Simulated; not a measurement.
# Migration of W in Cu (Copper), part 2 of 2

How high is the barrier in Cu (Copper) when W trades places with a neighbouring Cu vacancy? Supercell of 27 sites; relaxed ends, then a climbing-image band.

DFT PBE, scalar-relativistic, plane waves, PAW. Earlier steps stand in the parts before.

## 6. The log goes on: W after trading places with the vacancy, charge +0, atoms relaxed

The log, continued (excerpt; [...] marks lines left out):

```text
[...]
--- Relaxed structure (4 steps of the walk, 4 accepted, 0 SCFs on fresh bases) ---
  F+E_penalty+E_count = -176010.62679165 eV   max|allowed force component| = 6.500e-3 eV/Å
  atoms:
    - { symbol: W, position: [0.34585107964081085, 1.1488423059605637e-20, 1.1488423059605637e-20] }
    - { symbol: Cu, position: [-0.0008448780039520051, 1.1488423059605637e-20, 1.1488423059605637e-20] }
    - { symbol: Cu, position: [0.6658036695323234, 0.3291476299343714, 3.9477101395041236e-5] }
    - { symbol: Cu, position: [0.3332732740427368, 0.33625486128057747, 0.002432111226117417] }
    - { symbol: Cu, position: [-0.00013778756904497813, 0.33287100569971423, -0.000764464686421773] }
    - { symbol: Cu, position: [0.6719602465494317, 0.6637451387194226, -0.0024321112261174727] }
    - { symbol: Cu, position: [0.33196875344424753, 0.6671289943002857, 0.000764464686421773] }
[...]
    - { symbol: Cu, position: [0.33471874627909665, 0.6648214007894795, 0.3351785992105204] }
    - { symbol: Cu, position: [0.9982408713163138, 0.6663414745090497, 0.33365852549095015] }
    - { symbol: Cu, position: [0.6719602465494317, -0.0024321112261174727, 0.6637451387194226] }
    - { symbol: Cu, position: [0.33196875344424753, 0.000764464686421773, 0.6671289943002857] }
    - { symbol: Cu, position: [-0.00500922343191007, -3.947710139501348e-5, 0.6708523700656286] }
    - { symbol: Cu, position: [0.6651039867112127, 0.3276261990689108, 0.6723738009310891] }
    - { symbol: Cu, position: [0.33471874627909665, 0.3351785992105204, 0.6648214007894795] }
    - { symbol: Cu, position: [0.9982408713163138, 0.33365852549095015, 0.6663414745090497] }
    - { symbol: Cu, position: [0.6666978313720827, 0.664455759002308, 0.664455759002308] }
    - { symbol: Cu, position: [0.33165549661785654, 0.667947639879841, 0.667947639879841] }
    - { symbol: Cu, position: [0.001112855933755319, 0.6663714461513192, 0.6663714461513192] }
```

It took 5.4 min on 4 threads of Intel Xeon Platinum 8259CL at 2.50GHz (Skylake/Cascade Lake), shared host; peak memory 2.9 GiB.

Step by step:

```
step  energy from step 1 (eV/cell)  largest force component (eV/Å)
   1                        0.0000                          0.4780
   2                       -0.0491                          0.1722
   3                       -0.0710                          0.0321
   4                       -0.0728                          0.0065
```

Step 1 is the start.

The atom that moved most is W1, by 0.10 Å.

The maps below use the cell's axes, with the origin moved to put the defect at the centre.

Density in a lattice plane of the grid's cell (edges 7.70 and 7.70 Å, at 0.486 of the third edge), which holds W and Cu.

Ten even steps from '0' (0.22 e/Å³) to '9' (56.56 e/Å³):
```
000000000000000000000000
000231000002310000023100
000297100002981000029710
000024100000241000002410
000000000000000000000000
000000000000000000000000
000000000000000000000000
000000000000000000000000
000362000000000000026300
000187100000000000017810
000012100000000000001210
000000000000000000000000
000000000000000000000000
000000000000000000000000
000110000001100000011000
000384000003840000038400
000057100000571000005720
000001000000010000000100
000000000000000000000000
000000000000000000000000
```
Columns run along the first of these edges and rows up along the second, over one cell in 24 and 20 even steps from the bottom left corner. Atoms in the plane (fractional): W at (0.51, 0.51), Cu at (0.85, 0.52), Cu at (0.18, 0.51), Cu at (0.52, 0.85), Cu at (0.85, 0.85), Cu at (0.18, 0.85), Cu at (0.51, 0.18), Cu at (0.85, 0.18), Cu at (0.18, 0.18).

ELF in the same plane.

Ten even steps from ' ' (0.16) to '@' (0.88):
```
              ..              ..              ..
..  ..==++::    ..    ==**::    ..  ..==++::    
      ==@@%%::        ==@@@@::        ==@@%%::  
        ==**::    ..    --**--          ==**--  
  ....          ..::::..          ....    ..    
              ..........::..      ....          
..          ..::....::--::..::::..          ....
      ....    ::..::**####++::::::    ....    ..
    ..++##==  ..::::**++..==**::::..  ++%%++    
      --%%@@::  ....==##..  **++....  ::%%@@--  
  ..    ::==::    ::..++##**##**..::..  ::==::  
  ....            ::::..::==++--....::..        
                  ............  ..........      
              ..          ..::::::..        ....
      ::--..          ::::..  ....    ::::..    
      ++@@**..        ++@@**..  ..    ++@@**..  
      ..##%%--        ..##%%--        ..##%%--  
  ..      ::..    ..      ::..    ..      ::..  
  ......          ......          ......        
                                ..              
```
Columns run along the first of these edges and rows up along the second, over one cell in 24 and 20 even steps from the bottom left corner. Atoms in the plane (fractional): W at (0.51, 0.51), Cu at (0.85, 0.52), Cu at (0.18, 0.51), Cu at (0.52, 0.85), Cu at (0.85, 0.85), Cu at (0.18, 0.85), Cu at (0.51, 0.18), Cu at (0.85, 0.18), Cu at (0.18, 0.18).

Both are smooth fields of the valence electrons: close to the nuclei they are not physical.

## 7. The band, a jump of 2.37 Å

The two ends are the relaxed cells above.

Contents of input.yaml:

```yaml
crystal:
  lattice:
    - [-5.444622383, -5.444622383, 0.0]
    - [0.0, -5.444622383, 5.444622383]
    - [-5.444622383, 0.0, 5.444622383]
  atoms:
    - { symbol: W, position: [0.6541489012, 0.0, 0.0] }
    - { symbol: Cu, position: [0.0008448348, 0.0, 0.0] }
    - { symbol: Cu, position: [0.6680312384, 0.3328710056, -0.0007644706] }
    - { symbol: Cu, position: [0.3280397441, 0.3362548852, 0.0024321183] }
    - { symbol: Cu, position: [0.0050092325, 0.3291476164, 3.94759e-05] }
    - { symbol: Cu, position: [0.6667267476, 0.6637451148, -0.0024321183] }
    - { symbol: Cu, position: [0.3341963248, 0.6708523836, -3.94759e-05] }
    - { symbol: Cu, position: [0.0001377734, 0.6671289944, 0.0007644706] }
    - { symbol: Cu, position: [0.6680312384, -0.0007644706, 0.3328710056] }
    - { symbol: Cu, position: [0.3280397441, 0.0024321183, 0.3362548852] }
    - { symbol: Cu, position: [0.0050092325, 3.94759e-05, 0.3291476164] }
    - { symbol: Cu, position: [0.6683445099, 0.332052355, 0.332052355] }
    - { symbol: Cu, position: [0.333302176, 0.3355442446, 0.3355442446] }
    - { symbol: Cu, position: [-0.0011128579, 0.3336285566, 0.3336285566] }
    - { symbol: Cu, position: [0.6652812562, 0.6648213968, 0.3351786032] }
    - { symbol: Cu, position: [0.3348960282, 0.6723738152, 0.3276261848] }
    - { symbol: Cu, position: [1.0017591357, 0.6663414725, 0.3336585275] }
    - { symbol: Cu, position: [0.6667267476, -0.0024321183, 0.6637451148] }
    - { symbol: Cu, position: [0.3341963248, -3.94759e-05, 0.6708523836] }
    - { symbol: Cu, position: [0.0001377734, 0.0007644706, 0.6671289944] }
    - { symbol: Cu, position: [0.6652812562, 0.3351786032, 0.6648213968] }
    - { symbol: Cu, position: [0.3348960282, 0.3276261848, 0.6723738152] }
    - { symbol: Cu, position: [1.0017591357, 0.3336585275, 0.6663414725] }
    - { symbol: Cu, position: [0.6661442553, 0.6663714434, 0.6663714434] }
    - { symbol: Cu, position: [0.3324492199, 0.667947645, 0.667947645] }
    - { symbol: Cu, position: [0.0043906652, 0.6644557554, 0.6644557554] }
basis:
  ecutwfc: 420
  xc_grid: 2
kpoints:
  mp_grid: { grid: [4, 4, 4], shift: [0.0, 0.0, 0.0] }
hamiltonian:
  xc: pbe
scf:
  occupations: { method: gaussian, width: 0.1 }
output:
  forces: true
neb:
  images: 5
  f_tol: 0.05
  max_iterations: 70
  order_check: false
  final_atoms:
    - { symbol: W, position: [0.3458510796, 0.0, 0.0] }
    - { symbol: Cu, position: [-0.000844878, 0.0, 0.0] }
    - { symbol: Cu, position: [0.6658036695, 0.3291476299, 3.94771e-05] }
    - { symbol: Cu, position: [0.333273274, 0.3362548613, 0.0024321112] }
    - { symbol: Cu, position: [-0.0001377876, 0.3328710057, -0.0007644647] }
    - { symbol: Cu, position: [0.6719602465, 0.6637451387, -0.0024321112] }
    - { symbol: Cu, position: [0.3319687534, 0.6671289943, 0.0007644647] }
    - { symbol: Cu, position: [-0.0050092234, 0.6708523701, -3.94771e-05] }
    - { symbol: Cu, position: [0.6658036695, 3.94771e-05, 0.3291476299] }
    - { symbol: Cu, position: [0.333273274, 0.0024321112, 0.3362548613] }
    - { symbol: Cu, position: [-0.0001377876, -0.0007644647, 0.3328710057] }
    - { symbol: Cu, position: [0.6675507764, 0.3320523601, 0.3320523601] }
    - { symbol: Cu, position: [0.3338557482, 0.3336285538, 0.3336285538] }
    - { symbol: Cu, position: [-0.0043906506, 0.335544241, 0.335544241] }
    - { symbol: Cu, position: [0.6651039867, 0.6723738009, 0.3276261991] }
    - { symbol: Cu, position: [0.3347187463, 0.6648214008, 0.3351785992] }
    - { symbol: Cu, position: [0.9982408713, 0.6663414745, 0.3336585255] }
    - { symbol: Cu, position: [0.6719602465, -0.0024321112, 0.6637451387] }
    - { symbol: Cu, position: [0.3319687534, 0.0007644647, 0.6671289943] }
    - { symbol: Cu, position: [-0.0050092234, -3.94771e-05, 0.6708523701] }
    - { symbol: Cu, position: [0.6651039867, 0.3276261991, 0.6723738009] }
    - { symbol: Cu, position: [0.3347187463, 0.3351785992, 0.6648214008] }
    - { symbol: Cu, position: [0.9982408713, 0.3336585255, 0.6663414745] }
    - { symbol: Cu, position: [0.6666978314, 0.664455759, 0.664455759] }
    - { symbol: Cu, position: [0.3316554966, 0.6679476399, 0.6679476399] }
    - { symbol: Cu, position: [0.0011128559, 0.6663714462, 0.6663714462] }
```

Command:

```console
$ dft run input.yaml --threads 4 --pin off --max-ram 10240MiB --backend cpu --events-out ev --progress --plain --runs-dir out
```

The log of the run (excerpt; [...] marks lines left out):

```text
Warning: neb: disabling space-group detection — the band's intermediate images generally break the endpoint symmetry, so no spatial operation reduces the k-mesh or symmetrises the density, except that a semilocal band can use its path's symmetry ahead of convergence; time reversal is [...]
Warning: RAYON_NUM_THREADS=4 ignored (pool sized by the plan → 4); use --threads N
[...]
Pseudopotentials: kind: paw
Pseudopotential: W, paw, valence charge 14, recommended cutoff 420 eV (normal), W.paw
Pseudopotential: Cu, paw, valence charge 19, recommended cutoff 420 eV (normal), Cu.paw
Functional definition: PBE
[...]
NEB image 0
Crystal: 26 atoms, lattice volume = 322.800 Å³
Basis set: ecut = 420 eV, 6303 PW (Γ), exchange–correlation on 108×108×108 points (8 copies of the dense FFT grid, shifted against one another)
Bands: 294, of which v1, the nominal top of the filled ones, is band 245 counted from 1 (244 counted from 0)
Symmetry: 1 space group operations
k-points: 36 of 64 (time reversal used)
[...]
SCF iter   1: F=—  HF=-176010.631010 eV  |F-HF|=—  |Δ(HF+E_count)|=         —  Δρ=4.67e-3  dr2=5.05e-2  ethr=1.77e-3  ⟨swp⟩=4.9  Hψ=33343  notcnv=0  defer=880
[...]
NSCF: frozen V_eff on 36 k-points
NEB image 6
[...]
NSCF: frozen V_eff on 36 k-points
NEB end point (image 0): max|allowed force component| = 6.504e-3 eV/Å (the criterion of neb.relax_end_points is 1.000e-2)
NEB end point (image 6): max|allowed force component| = 6.504e-3 eV/Å (the criterion of neb.relax_end_points is 1.000e-2)
NEB image 1
[...]
NEB image 2
[...]
NEB image 3
SCF iter   1: F=—  HF=-176008.878462 eV  |F-HF|=—  |Δ(HF+E_count)|=         —  Δρ=4.01e-3  dr2=3.74e-2  ethr=1.77e-3  ⟨swp⟩=4.9  Hψ=34381  notcnv=0  defer=941
```

## 8. The output, continued: climbing-image band for the jump of W by 2.37 Å

Output, continued (excerpt; [...] marks lines left out):

```text
[...]
SCF iter   2: F=—  HF=-176008.875595 eV  |F-HF|=—  |Δ(HF+E_count)|=   2.87e-3  Δρ=2.21e-3  dr2=1.45e-2  ethr=7.65e-6  ⟨swp⟩=2.0  Hψ=14591  notcnv=0  defer=1042
[...]
NEB image 4
[...]
NEB image 5
[...]
SCF iter   9: F=-176010.121792 eV  HF=-176010.121792 eV  |F-HF|=1.79e-8  |Δ(HF+E_count)|=   1.80e-8  Δρ=2.79e-6  dr2=2.49e-8  ethr=2.04e-11  ⟨swp⟩=4.4  Hψ=35542  notcnv=0
[...]
NEB iter   1: max|band force component| = 2.282e0 eV/Å  barrier→ = 1.7540 eV  barrier← = 1.7540 eV  Δτ_max = 0.1050 Å  (69 SCF iters)
[...]
NEB iter   4: max|band force component| = 4.976e-2 eV/Å  barrier→ = 0.4125 eV  barrier← = 0.4125 eV  CI = image 3  Δτ_max = 0.0143 Å  (44 SCF iters)
[...]
NEB iter   5: max|band force component| = 4.175e-2 eV/Å  barrier→ = 0.4098 eV  barrier← = 0.4098 eV  CI = image 3  Δτ_max = 0.0000 Å  (8 SCF iters)
SCF converged after 8 iterations
Free energy (F): -176010.216992 eV
[...]
    - { symbol: Cu, position: [0.34168469137595336, 0.6759641248182222, 0.3240358762950178] }
    - { symbol: Cu, position: [0.9999999976726454, 0.6695990942792771, 0.3304009069780982] }
    - { symbol: Cu, position: [0.6904829372509336, -0.012068284556483566, 0.6311024123239315] }
    - { symbol: Cu, position: [0.3361332419391567, 0.002469915279736279, 0.6842057810025959] }
    - { symbol: Cu, position: [-0.022808938988155225, 0.002469915089255259, 0.6842057803339872] }
    - { symbol: Cu, position: [0.6583153085336827, 0.32403587764340036, 0.6759641233794417] }
    - { symbol: Cu, position: [0.3416846921098655, 0.32403587650968074, 0.6759641242284169] }
    - { symbol: Cu, position: [0.9999999978750589, 0.33040090734532257, 0.6695990938872124] }
    - { symbol: Cu, position: [0.6686247105849489, 0.6589373297188474, 0.6589373305613724] }
    - { symbol: Cu, position: [0.32588874009859137, 0.6741112597334364, 0.6741112598978163] }
    - { symbol: Cu, position: [0.013500629995435998, 0.658937329712463, 0.6589373290753746] }
```

It took 62 min on 4 threads of Intel Xeon Platinum 8259CL at 2.50GHz (Skylake/Cascade Lake), shared host; peak memory 9.6 GiB.

## 9. The band, image by image

Images 0 and 6 are the ends. Energies count from image 0; the path length is the program's own measure over all atoms.

| image | path (Å) | energy (eV) | W1 x y z (Å) | band force (eV/Å) |
| --- | --- | --- | --- | --- |
| 0 | 0.000 | 0.0000 | -3.56 -3.56 0.00 | - |
| 1 | 0.471 | 0.1241 | -3.34 -3.34 0.00 | 0.022 |
| 2 | 0.943 | 0.3293 | -3.04 -3.04 0.00 | 0.042 |
| 3* | 1.420 | 0.4098 | -2.72 -2.72 0.00 | 0.008 |
| 4 | 1.897 | 0.3293 | -2.40 -2.40 0.00 | 0.042 |
| 5 | 2.368 | 0.1241 | -2.10 -2.10 0.00 | 0.022 |
| 6 | 2.839 | 0.0000 | -1.88 -1.88 0.00 | - |

The star marks the climbing image.

image, energy (eV) and a bar:
```
        0      0.000 
        1      0.124 #########
        2      0.329 ########################
        3      0.410 ##############################
        4      0.329 ########################
        5      0.124 #########
        6      0.000
```

How the highest energy settled:

```
iteration  highest image above image 0 (eV)  largest band force (eV/Å)
        1                            1.7540                      2.282
        2                            0.8407                      0.972
        3                            0.4491                      0.289
        4                            0.4125                      0.050
        5                            0.4098                      0.042
```

The band as a trajectory file:

```xyz
26
Lattice="-5.445 -5.445 0.000 0.000 -5.445 5.445 -5.445 0.000 5.445" Properties=species:S:1:pos:R:3 pbc="T T T" image=0 dE=0.0000
W    -3.562   -3.562    0.000
Cu   -0.005   -0.005    0.000
Cu   -3.633   -5.450    1.808
Cu   -1.799   -3.617    1.844
Cu   -0.027   -1.819    1.792
Cu   -3.617   -7.244    3.601
Cu   -1.819   -5.472    3.652
Cu   -0.005   -3.633    3.636
Cu   -5.450   -3.633    1.808
Cu   -3.617   -1.799    1.844
Cu   -1.819   -0.027    1.792
Cu   -5.447   -5.447    3.616
Cu   -3.642   -3.642    3.654
Cu   -1.810   -1.810    3.633
Cu   -5.447   -7.242    5.445
Cu   -3.607   -5.484    5.445
Cu   -7.271   -9.082    5.445
Cu   -7.244   -3.617    3.601
Cu   -5.472   -1.819    3.652
Cu   -3.633   -0.005    3.636
Cu   -7.242   -5.447    5.445
Cu   -5.484   -3.607    5.445
Cu   -9.082   -7.271    5.445
Cu   -7.255   -7.255    7.256
Cu   -5.447   -5.447    7.273
Cu   -3.642   -3.642    7.235
26
Lattice="-5.445 -5.445 0.000 0.000 -5.445 5.445 -5.445 0.000 5.445" Properties=species:S:1:pos:R:3 pbc="T T T" image=1 dE=0.1241
W    -3.340   -3.340    0.000
Cu    0.036    0.036    0.000
Cu   -3.606   -5.384    1.746
Cu   -1.770   -3.644    1.962
Cu   -0.053   -1.820    1.755
Cu   -3.644   -7.215    3.483
Cu   -1.820   -5.498    3.689
Cu    0.060   -3.606    3.699
Cu   -5.384   -3.606    1.746
Cu   -3.644   -1.770    1.962
Cu   -1.820   -0.053    1.755
Cu   -5.448   -5.448    3.571
Cu   -3.661   -3.661    3.697
Cu   -1.804   -1.804    3.671
Cu   -5.434   -7.236    5.445
Cu   -3.612   -5.552    5.445
Cu   -7.272   -9.098    5.445
Cu   -7.215   -3.644    3.483
Cu   -5.498   -1.820    3.689
Cu   -3.606    0.060    3.699
Cu   -7.236   -5.434    5.445
Cu   -5.552   -3.612    5.445
Cu   -9.098   -7.272    5.445
Cu   -7.248   -7.248    7.219
Cu   -5.448   -5.448    7.318
Cu   -3.661   -3.661    7.193
26
Lattice="-5.445 -5.445 0.000 0.000 -5.445 5.445 -5.445 0.000 5.445" Properties=species:S:1:pos:R:3 pbc="T T T" image=2 dE=0.3293
W    -3.043   -3.043    0.000
Cu    0.013    0.013    0.000
Cu   -3.598   -5.342    1.705
Cu   -1.753   -3.672    2.036
Cu   -0.081   -1.828    1.736
Cu   -3.672   -7.197    3.408
Cu   -1.828   -5.525    3.709
Cu    0.102   -3.598    3.739
Cu   -5.342   -3.598    1.705
Cu   -3.672   -1.753    2.036
Cu   -1.828   -0.081    1.736
Cu   -5.443   -5.443    3.559
Cu   -3.664   -3.664    3.715
Cu   -1.795   -1.795    3.695
Cu   -5.406   -7.246    5.445
Cu   -3.608   -5.579    5.445
Cu   -7.261   -9.099    5.445
Cu   -7.197   -3.672    3.408
Cu   -5.525   -1.828    3.709
Cu   -3.598    0.102    3.739
Cu   -7.246   -5.406    5.445
Cu   -5.579   -3.608    5.445
Cu   -9.099   -7.261    5.445
Cu   -7.239   -7.239    7.194
Cu   -5.443   -5.443    7.330
Cu   -3.664   -3.664    7.175
26
Lattice="-5.445 -5.445 0.000 0.000 -5.445 5.445 -5.445 0.000 5.445" Properties=species:S:1:pos:R:3 pbc="T T T" image=3 dE=0.4098
W    -2.722   -2.722    0.000
Cu    0.000    0.000    0.000
Cu   -3.601   -5.334    1.706
Cu   -1.751   -3.694    2.074
Cu   -0.111   -1.844    1.706
Cu   -3.694   -7.196    3.370
Cu   -1.844   -5.555    3.739
Cu    0.111   -3.601    3.739
Cu   -5.334   -3.601    1.706
Cu   -3.694   -1.751    2.074
Cu   -1.844   -0.111    1.706
Cu   -5.445   -5.445    3.549
Cu   -3.661   -3.661    3.714
Cu   -1.783   -1.783    3.714
Cu   -5.349   -7.265    5.445
Cu   -3.625   -5.541    5.445
Cu   -7.244   -9.090    5.445
Cu   -7.196   -3.694    3.370
Cu   -5.555   -1.844    3.739
Cu   -3.601    0.111    3.739
Cu   -7.265   -5.349    5.445
Cu   -5.541   -3.625    5.445
Cu   -9.090   -7.244    5.445
Cu   -7.228   -7.228    7.175
Cu   -5.445   -5.445    7.341
Cu   -3.661   -3.661    7.175
26
Lattice="-5.445 -5.445 0.000 0.000 -5.445 5.445 -5.445 0.000 5.445" Properties=species:S:1:pos:R:3 pbc="T T T" image=4 dE=0.3293
W    -2.402   -2.402    0.000
Cu   -0.013   -0.013    0.000
Cu   -3.617   -5.364    1.736
Cu   -1.773   -3.692    2.036
Cu   -0.102   -1.846    1.705
Cu   -3.692   -7.217    3.408
Cu   -1.846   -5.547    3.739
Cu    0.081   -3.617    3.709
Cu   -5.364   -3.617    1.736
Cu   -3.692   -1.773    2.036
Cu   -1.846   -0.102    1.705
Cu   -5.446   -5.446    3.559
Cu   -3.650   -3.650    3.695
Cu   -1.780   -1.780    3.715
Cu   -5.310   -7.281    5.445
Cu   -3.643   -5.484    5.445
Cu   -7.234   -9.072    5.445
Cu   -7.217   -3.692    3.408
Cu   -5.547   -1.846    3.739
Cu   -3.617    0.081    3.709
Cu   -7.281   -5.310    5.445
Cu   -5.484   -3.643    5.445
Cu   -9.072   -7.234    5.445
Cu   -7.225   -7.225    7.175
Cu   -5.446   -5.446    7.330
Cu   -3.650   -3.650    7.194
26
Lattice="-5.445 -5.445 0.000 0.000 -5.445 5.445 -5.445 0.000 5.445" Properties=species:S:1:pos:R:3 pbc="T T T" image=5 dE=0.1241
W    -2.105   -2.105    0.000
Cu   -0.036   -0.036    0.000
Cu   -3.625   -5.392    1.755
Cu   -1.801   -3.674    1.962
Cu   -0.060   -1.839    1.746
Cu   -3.674   -7.246    3.483
Cu   -1.839   -5.505    3.699
Cu    0.053   -3.625    3.689
Cu   -5.392   -3.625    1.755
Cu   -3.674   -1.801    1.962
Cu   -1.839   -0.060    1.746
Cu   -5.441   -5.441    3.571
Cu   -3.641   -3.641    3.671
Cu   -1.784   -1.784    3.697
Cu   -5.337   -7.277    5.445
Cu   -3.653   -5.455    5.445
Cu   -7.236   -9.062    5.445
Cu   -7.246   -3.674    3.483
Cu   -5.505   -1.839    3.699
Cu   -3.625    0.053    3.689
Cu   -7.277   -5.337    5.445
Cu   -5.455   -3.653    5.445
Cu   -9.062   -7.236    5.445
Cu   -7.229   -7.229    7.193
Cu   -5.441   -5.441    7.318
Cu   -3.641   -3.641    7.219
26
Lattice="-5.445 -5.445 0.000 0.000 -5.445 5.445 -5.445 0.000 5.445" Properties=species:S:1:pos:R:3 pbc="T T T" image=6 dE=0.0000
W    -1.883   -1.883    0.000
Cu    0.005    0.005    0.000
Cu   -3.625   -5.417    1.792
Cu   -1.828   -3.645    1.844
Cu    0.005   -1.812    1.808
Cu   -3.645   -7.272    3.601
Cu   -1.812   -5.440    3.636
Cu    0.027   -3.625    3.652
Cu   -5.417   -3.625    1.792
Cu   -3.645   -1.828    1.844
Cu   -1.812    0.005    1.808
Cu   -5.442   -5.442    3.616
Cu   -3.634   -3.634    3.633
Cu   -1.803   -1.803    3.654
Cu   -5.405   -7.282    5.445
Cu   -3.647   -5.442    5.445
Cu   -7.252   -9.063    5.445
Cu   -7.272   -3.645    3.601
Cu   -5.440   -1.812    3.636
Cu   -3.625    0.027    3.652
Cu   -7.282   -5.405    5.445
Cu   -5.442   -3.647    5.445
Cu   -9.063   -7.252    5.445
Cu   -7.248   -7.248    7.235
Cu   -5.442   -5.442    7.273
Cu   -3.634   -3.634    7.256
```

## 10. What came out

The summary covers parts 1 to 2.

```
                                quantity                                                                                           value
                        barrier forwards                                                                                         0.41 eV
                       barrier backwards                                                                                         0.41 eV
            second end relative to first                                                                                        0.000 eV
                           highest image                                                                           3 of 0 to 6, climbing
                         band iterations                                                                                               5
neighbours of W at the start; at the top  4 Cu at 2.55 Å, 2 Cu at 2.58 Å, 4 Cu at 2.62 Å, 1 Cu at 2.67 Å; 4 Cu at 2.49 Å, 4 Cu at 2.78 Å
```

**Reading.** The barrier from the first end is 0.41 eV, 16 times kT at 300 K; with a typical attempt rate of 10^13 per second that is roughly 10^6 events a second. The two ends lie within 1 meV of each other. The input switches the test of curvatures off, so the top was not shown to be a first-order saddle. The small cell leaves errors of about a tenth of an eV. The runs treat W without spin-orbit coupling.
